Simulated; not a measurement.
**C₇H₁₂: single points with varied inputs**

How do the results and run time of C₇H₁₂ respond when the settings are drawn wide?

Program: an electronic-structure code, Gaussian basis. Level of theory: the settings change from run to run. These are calculated values, not measurements.

### 1 The molecule

The geometry comes from an earlier relaxation with PBE0-D4 in a triple-zeta def2 set; it is a stationary point, not always the lowest conformer.

19 atoms, charge 0, spin multiplicity 1.

Atoms are counted from 1 here; the program's logs count them from 0.

Bond lengths: C1–C2 1.487 Å, C1–H8 1.096 Å, C1–H9 1.095 Å, C1–H10 1.091 Å, C2–C3 1.336 Å, C2–C7 1.505 Å, C3–C4 1.487 Å, C3–C5 1.505 Å, C4–H11 1.095 Å, C4–H12 1.096 Å, C4–H13 1.090 Å, C5–C6 1.533 Å, C5–H14 1.095 Å, C5–H15 1.099 Å, C6–C7 1.533 Å, C6–H16 1.092 Å, C6–H17 1.093 Å, C7–H18 1.099 Å and more. Angles: C2–C1–H8 110.7°, C2–C1–H9 110.9°, C2–C1–H10 112.7°, H8–C1–H9 106.4°, H8–C1–H10 107.9°, H9–C1–H10 108.0°, C1–C2–C3 128.4°, C1–C2–C7 120.3°, C3–C2–C7 111.3°, C2–C3–C4 128.4°, C2–C3–C5 111.3°, C4–C3–C5 120.3°, C3–C4–H11 110.9°, C3–C4–H12 110.7°, C3–C4–H13 112.7°, H11–C4–H12 106.4°, H11–C4–H13 108.0°, H12–C4–H13 107.9° and more.

### 2 r2SCANh/def2-TZVPD

Options: charge +1, multiplicity 2, density fitting with cc-pVTZ-jkfit, D3(BJ) dispersion.

The input, in.yaml:

```yaml
crystal:
  periodic: [false, false, false]
  atoms:
    - {symbol: C, position_ang: [1.938112, 0.517255, 0.838311]}
    - {symbol: C, position_ang: [0.526439, 0.279872, 0.437011]}
    - {symbol: C, position_ang: [0.066254, -0.437640, -0.592037]}
    - {symbol: C, position_ang: [0.842431, -1.191711, -1.611432]}
    - {symbol: C, position_ang: [-1.438020, -0.477546, -0.601090]}
    - {symbol: C, position_ang: [-1.836976, 0.625525, 0.385270]}
    - {symbol: C, position_ang: [-0.601463, 0.827084, 1.269402]}
    - {symbol: H, position_ang: [2.123858, 0.135268, 1.848555]}
    - {symbol: H, position_ang: [2.161256, 1.589306, 0.866932]}
    - {symbol: H, position_ang: [2.652234, 0.042884, 0.164369]}
    - {symbol: H, position_ang: [0.601460, -0.844049, -2.621851]}
    - {symbol: H, position_ang: [0.589050, -2.257529, -1.582088]}
    - {symbol: H, position_ang: [1.920074, -1.099748, -1.472097]}
    - {symbol: H, position_ang: [-1.856150, -0.320865, -1.601075]}
    - {symbol: H, position_ang: [-1.789218, -1.466885, -0.275796]}
    - {symbol: H, position_ang: [-2.737513, 0.387283, 0.954181]}
    - {symbol: H, position_ang: [-2.037886, 1.546904, -0.167515]}
    - {symbol: H, position_ang: [-0.675914, 0.269400, 2.213544]}
    - {symbol: H, position_ang: [-0.448029, 1.875195, 1.547395]}
basis:
  gaussian: {orbitals: def2-TZVPD, fitting: {mean_field: cc-pVTZ-jkfit}}
total_charge: 1
magnetization: {spin_polarized: true, initial_magnetization: 1}
hamiltonian: {xc: {name: r2SCANh}, dispersion: d3bj}
output: {forces: true}
```

Launch:

```bash
$ dft run in.yaml --threads 2 --pin off --events-out ev --progress --plain --max-ram 32768MiB --backend cuda --devices 0, --max-vram 18GiB
```

Log (excerpt; [...] marks lines left out):

```text
Warning: the engine holds no damping parameters fitted to this dispersion correction and functional, so the run takes those fitted to r2scanh beside the three-body term, which d3bj leaves out (hamiltonian.dispersion, under Limitations)
Functional definition: r2SCANh
  name "r2SCANh"
  cite "Bursch, Neugebauer, Ehlert & Grimme, J. Chem. Phys. 156, 134105 (2022) doi:10.1063/5.0086040"
  cite "Furness, Kaplan, Ning, Perdew & Sun, J. Phys. Chem. Lett. 11, 8208 (2020) doi:10.1021/acs.jpclett.0c02405"
  cite "Furness, Kaplan, Ning, Perdew & Sun, J. Phys. Chem. Lett. 11, 9248 (2020) doi:10.1021/acs.jpclett.0c03077"
  parent r2scan
[...]
913 factors; integrals over basis functions are off by at most 3.2e-1 eV
[...]
mean field -7444.59871174 eV, -273.5839565263 hartree, gradient 4.7e-5 eV, S^2 0.754633; 0 other end points of the search recorded, 0 dependent functions left out
[...]
reference -7444.59872819 eV, -273.5839571306 hartree; 27, 26 occupied and 340, 341 virtual orbitals, 913 factors
Total energy: -7444.73893191 eV, -273.5891095225 hartree
Atom 0 at     1.938112     0.517255     0.838311 Å, force    -0.126532    -0.370933    -0.638375 eV/Å
Atom 1 at     0.526439     0.279872     0.437011 Å, force     1.605955     2.529758     4.089997 eV/Å
Atom 2 at     0.066254    -0.437640    -0.592037 Å, force    -1.879779    -2.911638    -3.701699 eV/Å
Atom 3 at     0.842431    -1.191711    -1.611432 Å, force     0.379014     0.418183     0.492409 eV/Å
Atom 4 at    -1.438020    -0.477546    -0.601090 Å, force     0.490285     0.678397     0.175913 eV/Å
Atom 5 at    -1.836976     0.625525     0.385270 Å, force    -0.379123     0.002154     0.167515 eV/Å
Atom 6 at    -0.601463     0.827084     1.269402 Å, force     0.029666    -0.041037    -0.852281 eV/Å
Atom 7 at     2.123858     0.135268     1.848555 Å, force    -0.166586     0.101922     0.014866 eV/Å
Atom 8 at     2.161256     1.589306     0.866932 Å, force    -0.146465    -0.015805     0.084834 eV/Å
Atom 9 at     2.652234     0.042884     0.164369 Å, force    -0.070810     0.062381     0.076593 eV/Å
Atom 10 at     0.601460    -0.844049    -2.621851 Å, force    -0.150593    -0.022594     0.074089 eV/Å
Atom 11 at     0.589050    -2.257529    -1.582088 Å, force    -0.172947     0.093317     0.001530 eV/Å
Atom 12 at     1.920074    -1.099748    -1.472097 Å, force    -0.117552    -0.010392    -0.028487 eV/Å
Atom 13 at    -1.856150    -0.320865    -1.601075 Å, force     0.121581    -0.226264    -0.020009 eV/Å
Atom 14 at    -1.789218    -1.466885    -0.275796 Å, force     0.125893    -0.072834    -0.039975 eV/Å
Atom 15 at    -2.737513     0.387283     0.954181 Å, force     0.138429     0.025156    -0.079391 eV/Å
Atom 16 at    -2.037886     1.546904    -0.167515 Å, force    -0.011702    -0.071362     0.055034 eV/Å
Atom 17 at    -0.675914     0.269400     2.213544 Å, force     0.143732    -0.043995     0.001059 eV/Å
Atom 18 at    -0.448029     1.875195     1.547395 Å, force     0.187532    -0.124415     0.126381 eV/Å
Dipole moment:     0.151087    -0.072650    -0.016880 e Å
```

Wall time 12 s (1 × H100 (card shared with other runs) with 2 threads of AMD EPYC 7R13, shared host); peak host memory 0.95 GiB.

Largest force 5.071 eV/Å, ⟨S²⟩ 0.755.

### 3 rPW86-PBE/def2-mTZVP

Set apart from the defaults: charge +1, multiplicity 2, D3(BJ) dispersion.

in.yaml, as its differences from that of step 2:

```diff
@@ -23,6 +23,5 @@
 basis:
-  gaussian: {orbitals: def2-TZVPD, fitting: {mean_field: cc-pVTZ-jkfit}}
+  gaussian: {orbitals: def2-mTZVP}
 total_charge: 1
 magnetization: {spin_polarized: true, initial_magnetization: 1}
-hamiltonian: {xc: {name: r2SCANh}, dispersion: d3bj}
-output: {forces: true}
+hamiltonian: {xc: {name: rPW86-PBE}, dispersion: d3bj}
```

Launch:

```bash
$ dft run in.yaml --threads 2 --pin off --events-out ev --progress --plain --max-ram 32768MiB --backend cpu
```

Log:

```text
Functional definition: rPW86-PBE
  name "rPW86-PBE"
  cite "Murray, Lee & Langreth, J. Chem. Theory Comput. 5, 2754 (2009) doi:10.1021/ct900365q"
  cite "Perdew, Burke & Ernzerhof, Phys. Rev. Lett. 77, 3865 (1996) doi:10.1103/PhysRevLett.77.3865"
  parent pbe
  exchange = rpw86_x
  correlation = pbe_c
1816 factors; their error is unknown
mean field evaluation 1: about -7436.3771 eV, gradient 7.9e1 eV
mean field evaluation 2: about -7394.6187 eV, gradient 1.2e2 eV
mean field evaluation 4: about -7465.4520 eV, gradient 1.3e1 eV
mean field evaluation 8: about -7466.2044 eV, gradient 1.7e-1 eV
mean field evaluation 16: about -7466.0671 eV, gradient 8.3e-4 eV
mean field -7466.06712037 eV, -274.3729059915 hartree, gradient 5.9e-5 eV, S^2 0.751964; 0 other end points of the search recorded, 0 dependent functions left out
reference -7466.06725145 eV, -274.3729108086 hartree; 27, 26 occupied and 142, 143 virtual orbitals, 1816 factors
Total energy: -7466.53256907 eV, -274.3900109157 hartree
```

It took 15 s on 2 threads of AMD EPYC 7R13, shared host; peak memory 0.46 GiB.

⟨S²⟩ 0.752.

### 4 CAM-B3LYP/cc-pVDZ

This run has coordinates scaled by 1.25, D3(BJ) with three-body dispersion, high accuracy.

The input, in.yaml:

```yaml
crystal:
  periodic: [false, false, false]
  atoms:
    - {symbol: C, position_ang: [2.422641, 0.646569, 1.047889]}
    - {symbol: C, position_ang: [0.658049, 0.349840, 0.546264]}
    - {symbol: C, position_ang: [0.082818, -0.547051, -0.740047]}
    - {symbol: C, position_ang: [1.053039, -1.489639, -2.014290]}
    - {symbol: C, position_ang: [-1.797526, -0.596932, -0.751363]}
    - {symbol: C, position_ang: [-2.296220, 0.781906, 0.481587]}
    - {symbol: C, position_ang: [-0.751829, 1.033855, 1.586752]}
    - {symbol: H, position_ang: [2.654822, 0.169085, 2.310694]}
    - {symbol: H, position_ang: [2.701570, 1.986632, 1.083665]}
    - {symbol: H, position_ang: [3.315292, 0.053605, 0.205462]}
    - {symbol: H, position_ang: [0.751825, -1.055062, -3.277313]}
    - {symbol: H, position_ang: [0.736313, -2.821911, -1.977610]}
    - {symbol: H, position_ang: [2.400093, -1.374685, -1.840121]}
    - {symbol: H, position_ang: [-2.320188, -0.401081, -2.001344]}
    - {symbol: H, position_ang: [-2.236523, -1.833607, -0.344744]}
    - {symbol: H, position_ang: [-3.421891, 0.484104, 1.192726]}
    - {symbol: H, position_ang: [-2.547358, 1.933630, -0.209394]}
    - {symbol: H, position_ang: [-0.844892, 0.336750, 2.766929]}
    - {symbol: H, position_ang: [-0.560036, 2.343993, 1.934244]}
basis:
  gaussian: {orbitals: cc-pVDZ}
hamiltonian: {xc: {name: CAM-B3LYP}, dispersion: d3bjatm}
accuracy: high
output: {forces: true}
```

The command is unchanged.

Log (excerpt; [...] marks lines left out):

```text
Functional definition: CAM-B3LYP
  name "CAM-B3LYP"
  cite "Yanai, Tew & Handy, Chem. Phys. Lett. 393, 51 (2004) doi:10.1016/j.cplett.2004.06.011"
  cite "Iikura, Tsuneda, Yanai & Hirao, J. Chem. Phys. 115, 3540 (2001) doi:10.1063/1.1383587"
  cite "Becke, Phys. Rev. A 38, 3098 (1988) doi:10.1103/PhysRevA.38.3098"
  cite "Lee, Yang & Parr, Phys. Rev. B 37, 785 (1988) doi:10.1103/PhysRevB.37.785"
  cite "Vosko, Wilk & Nusair, Can. J. Phys. 58, 1200 (1980) doi:10.1139/p80-159"
[...]
  # Exact exchange under (alpha + beta erf(omega r))/r, Becke's under what is left of 1/r.
[...]
4004 factors; integrals over basis functions are off by at most 2.9e-8 eV
802 factors; integrals over basis functions are off by at most 2.6e-9 eV
[...]
mean field -7431.77799993 eV, -273.1128040575 hartree, gradient 7.4e-8 eV, S^2 0.000000; 0 other end points of the search recorded, 0 dependent functions left out
[...]
Atom 9 at     3.315292     0.053605     0.205462 Å, force    -3.153233     1.904565     2.691255 eV/Å
Atom 10 at     0.751825    -1.055062    -3.277313 Å, force     0.893965    -1.281531     4.255515 eV/Å
Atom 11 at     0.736313    -2.821911    -1.977610 Å, force     0.943050     4.432886     0.048933 eV/Å
Atom 12 at     2.400093    -1.374685    -1.840121 Å, force    -4.537138    -0.251200    -0.405069 eV/Å
Atom 13 at    -2.320188    -0.401081    -2.001344 Å, force     1.837664    -0.454117     4.097884 eV/Å
Atom 14 at    -2.236523    -1.833607    -0.344744 Å, force     1.514650     4.077707    -1.165399 eV/Å
Atom 15 at    -3.421891     0.484104     1.192726 Å, force     3.829607     0.805375    -2.274395 eV/Å
Atom 16 at    -2.547358     1.933630    -0.209394 Å, force     0.969213    -3.816364     2.228363 eV/Å
Atom 17 at    -0.844892     0.336750     2.766929 Å, force     0.264954     2.128793    -3.959603 eV/Å
Atom 18 at    -0.560036     2.343993     1.934244 Å, force    -0.603407    -4.261547    -1.360460 eV/Å
Dipole moment:     0.025234    -0.015125    -0.000713 e Å
```

Wall time 19 s (2 threads of AMD EPYC 7R13, shared host); peak memory 1.1 GiB.

Largest force 4.562 eV/Å, dipole 0.14 D.

### 5 r2SCANh/6-31++G**

This run has D4 dispersion, relativity set to none.

The input, in.yaml:

```yaml
crystal:
  periodic: [false, false, false]
  atoms:
    - {symbol: C, position_ang: [1.938112, 0.517255, 0.838311]}
    - {symbol: C, position_ang: [0.526439, 0.279872, 0.437011]}
    - {symbol: C, position_ang: [0.066254, -0.437640, -0.592037]}
    - {symbol: C, position_ang: [0.842431, -1.191711, -1.611432]}
    - {symbol: C, position_ang: [-1.438020, -0.477546, -0.601090]}
    - {symbol: C, position_ang: [-1.836976, 0.625525, 0.385270]}
    - {symbol: C, position_ang: [-0.601463, 0.827084, 1.269402]}
    - {symbol: H, position_ang: [2.123858, 0.135268, 1.848555]}
    - {symbol: H, position_ang: [2.161256, 1.589306, 0.866932]}
    - {symbol: H, position_ang: [2.652234, 0.042884, 0.164369]}
    - {symbol: H, position_ang: [0.601460, -0.844049, -2.621851]}
    - {symbol: H, position_ang: [0.589050, -2.257529, -1.582088]}
    - {symbol: H, position_ang: [1.920074, -1.099748, -1.472097]}
    - {symbol: H, position_ang: [-1.856150, -0.320865, -1.601075]}
    - {symbol: H, position_ang: [-1.789218, -1.466885, -0.275796]}
    - {symbol: H, position_ang: [-2.737513, 0.387283, 0.954181]}
    - {symbol: H, position_ang: [-2.037886, 1.546904, -0.167515]}
    - {symbol: H, position_ang: [-0.675914, 0.269400, 2.213544]}
    - {symbol: H, position_ang: [-0.448029, 1.875195, 1.547395]}
basis:
  gaussian: {orbitals: "6-31++G**"}
hamiltonian: {xc: {name: r2SCANh}, dispersion: d4, pseudopotentials: {relativity: none}}
output: {forces: true}
```

The command is unchanged.

Log (excerpt; [...] marks lines left out):

```text
Functional definition: r2SCANh
  name "r2SCANh"
  cite "Bursch, Neugebauer, Ehlert & Grimme, J. Chem. Phys. 156, 134105 (2022) doi:10.1063/5.0086040"
  cite "Furness, Kaplan, Ning, Perdew & Sun, J. Phys. Chem. Lett. 11, 8208 (2020) doi:10.1021/acs.jpclett.0c02405"
  cite "Furness, Kaplan, Ning, Perdew & Sun, J. Phys. Chem. Lett. 11, 9248 (2020) doi:10.1021/acs.jpclett.0c03077"
  parent r2scan
[...]
1861 factors; integrals over basis functions are off by at most 1.2e-3 eV
[...]
mean field -7450.42872714 eV, -273.7982056404 hartree, gradient 1.6e-5 eV, S^2 0.000000; 0 other end points of the search recorded, 0 dependent functions left out
[...]
reference -7450.42877033 eV, -273.7982072277 hartree; 27, 27 occupied and 178, 178 virtual orbitals, 1861 factors
Total energy: -7450.55357189 eV, -273.8027936003 hartree
[...]
Atom 9 at     2.652234     0.042884     0.164369 Å, force     0.029729    -0.010587    -0.013351 eV/Å
Atom 10 at     0.601460    -0.844049    -2.621851 Å, force    -0.004302     0.006674    -0.037891 eV/Å
Atom 11 at     0.589050    -2.257529    -1.582088 Å, force    -0.004600    -0.038996    -0.004936 eV/Å
Atom 12 at     1.920074    -1.099748    -1.472097 Å, force     0.033836    -0.004309    -0.004575 eV/Å
Atom 13 at    -1.856150    -0.320865    -1.601075 Å, force    -0.026001     0.002607    -0.058169 eV/Å
Atom 14 at    -1.789218    -1.466885    -0.275796 Å, force    -0.019840    -0.058309     0.020557 eV/Å
Atom 15 at    -2.737513     0.387283     0.954181 Å, force    -0.046394    -0.011615     0.028914 eV/Å
Atom 16 at    -2.037886     1.546904    -0.167515 Å, force    -0.001224     0.044165    -0.030250 eV/Å
Atom 17 at    -0.675914     0.269400     2.213544 Å, force    -0.004821    -0.034042     0.055003 eV/Å
Atom 18 at    -0.448029     1.875195     1.547395 Å, force     0.010451     0.058607     0.022470 eV/Å
Dipole moment:     0.022582    -0.018022     0.002491 e Å
```

Wall time 12 s (2 threads of AMD EPYC 7R13, shared host); peak memory 0.7 GiB.

Largest force 0.357 eV/Å, dipole 0.14 D.

### 6 B3LYP/aug-cc-pVTZ

Set apart from the defaults: multiplicity 3, high accuracy, the search for lower states set to full.

in.yaml, as its differences from that of step 5:

```diff
@@ -23,4 +23,7 @@
 basis:
-  gaussian: {orbitals: "6-31++G**"}
-hamiltonian: {xc: {name: r2SCANh}, dispersion: d4, pseudopotentials: {relativity: none}}
+  gaussian: {orbitals: aug-cc-pVTZ}
+magnetization: {spin_polarized: true, initial_magnetization: 2}
+hamiltonian: {xc: {name: B3LYP}}
+accuracy: high
+scf: {lower_state_search: full}
 output: {forces: true}
```

Launch:

```bash
$ dft run in.yaml --threads 2 --pin off --events-out ev --progress --plain --max-ram 32768MiB --backend cuda --devices 0, --max-vram 18GiB
```

Log (excerpt; [...] marks lines left out):

```text
Functional definition: B3LYP
  name "B3LYP"
  cite "Stephens, Devlin, Chabalowski & Frisch, J. Phys. Chem. 98, 11623 (1994) doi:10.1021/j100096a001"
  cite "Becke, Phys. Rev. A 38, 3098 (1988) doi:10.1103/PhysRevA.38.3098"
  cite "Lee, Yang & Parr, Phys. Rev. B 37, 785 (1988) doi:10.1103/PhysRevB.37.785"
  cite "Vosko, Wilk & Nusair, Can. J. Phys. 58, 1200 (1980) doi:10.1139/p80-159"
[...]
8790 factors; integrals over basis functions are off by at most 2.7e-9 eV
[...]
mean field -7453.51888046 eV, -273.9117666803 hartree, gradient 5.0e-8 eV, S^2 2.007651; 17 other end points of the search recorded, 0 dependent functions left out
[...]
reference -7453.51893902 eV, -273.9117688324 hartree; 28, 26 occupied and 570, 572 virtual orbitals, 8790 factors
Total energy: -7453.51893902 eV, -273.9117688324 hartree
[...]
Atom 9 at     2.652234     0.042884     0.164369 Å, force     0.011608     0.043897     0.057231 eV/Å
Atom 10 at     0.601460    -0.844049    -2.621851 Å, force     0.023038    -0.066127    -0.213784 eV/Å
Atom 11 at     0.589050    -2.257529    -1.582088 Å, force     0.037693    -0.242549    -0.131631 eV/Å
Atom 12 at     1.920074    -1.099748    -1.472097 Å, force    -0.037613    -0.032858    -0.053194 eV/Å
Atom 13 at    -1.856150    -0.320865    -1.601075 Å, force    -0.049166    -0.098970    -0.037300 eV/Å
Atom 14 at    -1.789218    -1.466885    -0.275796 Å, force    -0.188511    -0.132900     0.069249 eV/Å
Atom 15 at    -2.737513     0.387283     0.954181 Å, force     0.050252     0.030917    -0.043980 eV/Å
Atom 16 at    -2.037886     1.546904    -0.167515 Å, force    -0.037954    -0.050985     0.052508 eV/Å
Atom 17 at    -0.675914     0.269400     2.213544 Å, force    -0.131699    -0.042946     0.196791 eV/Å
Atom 18 at    -0.448029     1.875195     1.547395 Å, force     0.019350     0.007357     0.114841 eV/Å
Dipole moment:    -0.024832     0.022718    -0.004714 e Å
```

It took 87 s on 1 × H100 (card shared with other runs) with 2 threads of AMD EPYC 7R13, shared host; peak host memory 2.4 GiB.

Largest force 9.511 eV/Å, dipole 0.16 D, ⟨S²⟩ 2.008.

### 7 r2SCANh/def2-TZVPD

in.yaml, as its differences from that of step 6:

```diff
@@ -23,7 +23,4 @@
 basis:
-  gaussian: {orbitals: aug-cc-pVTZ}
-magnetization: {spin_polarized: true, initial_magnetization: 2}
-hamiltonian: {xc: {name: B3LYP}}
-accuracy: high
-scf: {lower_state_search: full}
+  gaussian: {orbitals: def2-TZVPD}
+hamiltonian: {xc: {name: r2SCANh}}
 output: {forces: true}
```

Same command.

Log (excerpt; [...] marks lines left out):

```text
Functional definition: r2SCANh
  name "r2SCANh"
  cite "Bursch, Neugebauer, Ehlert & Grimme, J. Chem. Phys. 156, 134105 (2022) doi:10.1063/5.0086040"
  cite "Furness, Kaplan, Ning, Perdew & Sun, J. Phys. Chem. Lett. 11, 8208 (2020) doi:10.1021/acs.jpclett.0c02405"
  cite "Furness, Kaplan, Ning, Perdew & Sun, J. Phys. Chem. Lett. 11, 9248 (2020) doi:10.1021/acs.jpclett.0c03077"
  parent r2scan
[...]
1830 factors; their error is unknown
[...]
mean field -7452.59869731 eV, -273.8779505733 hartree, gradient 7.6e-5 eV, S^2 0.000000; 0 other end points of the search recorded, 0 dependent functions left out
[...]
reference -7452.59871284 eV, -273.8779511440 hartree; 27, 27 occupied and 340, 340 virtual orbitals, 1830 factors
Total energy: -7452.59871284 eV, -273.8779511440 hartree
Atom 0 at     1.938112     0.517255     0.838311 Å, force     0.071655     0.006296     0.019504 eV/Å
[...]
Atom 9 at     2.652234     0.042884     0.164369 Å, force    -0.036320     0.028707     0.042040 eV/Å
Atom 10 at     0.601460    -0.844049    -2.621851 Å, force     0.007154    -0.022707     0.042505 eV/Å
Atom 11 at     0.589050    -2.257529    -1.582088 Å, force     0.007695     0.045678    -0.008580 eV/Å
Atom 12 at     1.920074    -1.099748    -1.472097 Å, force    -0.060464    -0.009015    -0.012382 eV/Å
Atom 13 at    -1.856150    -0.320865    -1.601075 Å, force     0.015163    -0.013300     0.033009 eV/Å
Atom 14 at    -1.789218    -1.466885    -0.275796 Å, force     0.010351     0.025967    -0.011820 eV/Å
Atom 15 at    -2.737513     0.387283     0.954181 Å, force     0.038920     0.012376    -0.025974 eV/Å
Atom 16 at    -2.037886     1.546904    -0.167515 Å, force     0.013266    -0.040227     0.022132 eV/Å
Atom 17 at    -0.675914     0.269400     2.213544 Å, force     0.004204     0.017215    -0.024691 eV/Å
Atom 18 at    -0.448029     1.875195     1.547395 Å, force    -0.000621    -0.038768    -0.003147 eV/Å
Dipole moment:     0.025309    -0.017250     0.000732 e Å
```

Run time: 11 s. Hardware: 1 × H100 (card shared with other runs) with 2 threads of AMD EPYC 7R13, shared host; peak host memory 0.93 GiB.

Largest force 0.163 eV/Å, dipole 0.15 D.

(Continued in part 2 of 2.)
